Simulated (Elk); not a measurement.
# SnSe2: the cost of one run

Program: Elk 11.2.3 (patched build). Level of theory: DFT TB-mBJ, all-electron APW+lo, scalar-relativistic unless said. These are calculated values, not measurements.

1 further run of the same task is left out (it didn't finish).

### 1 The starting structure

The structure is trigonal, space group P-3m1 (No. 164). Conventional cell: a = 3.811 Å, b = 3.811 Å, c = 6.136 Å, α = 90.00°, β = 90.00°, γ = 120.00°. Sn (site symmetry -3m) has 6 Se at 2.68 Å as nearest neighbours. Around Se (site symmetry 3m) lie 3 Sn at 2.68 Å.

As a file:

```
CELL_PARAMETERS angstrom
3.81100 0.00000 0.00000
-1.90550 3.30042 0.00000
0.00000 0.00000 6.13600
ATOMIC_POSITIONS crystal
Sn 0.00000 0.00000 0.00000
Se 0.33333 0.66667 0.24900
Se 0.66667 0.33333 0.75100
```

Cartesian axes are those of the input's lattice vectors. The structure goes back to a database entry.

### 2 TB-mBJ in place of PBEsol, ground state, Elk

elk.in

```
tasks
  0

xctype
  100 208 12

rgkmax
  7.5

gmaxvr
  14.0

lmaxapw
  9

lmaxo
  7

lmaxi
  2

nrmtscf
  1.5

lradstp
  4

nempty
  5

epspot
  0.6

epsengy
  1e-07

maxscl
  120

swidth
  0.001

mixtype
  1

beta0
  0.15

sppath
  './'

avec
  7.20174626093 0.00000000000 0.00000000000
  -3.60087313047 6.23689521357 0.00000000000
  0.00000000000 0.00000000000 11.59535950070

atoms
  2
  'Sn.in'
  1
  0.000000000000 0.000000000000 0.000000000000   0.000 0.000 0.000
  'Se.in'
  2
  0.333333333333 0.666666666667 0.249000000000   0.000 0.000 0.000
  0.666666666667 0.333333333333 0.751000000000   0.000 0.000 0.000

ngridk
  6 6 4
```

The species files are Elk's own, with muffin-tin radii of Se 2.24, Sn 2.42 bohr.

On the command line:

```
OMP_NUM_THREADS=2 elk
```

What time and memory should one allow on 2 threads of Arm Neoverse V1, shared host?

About 49 s, with a peak of 0.11 GiB.
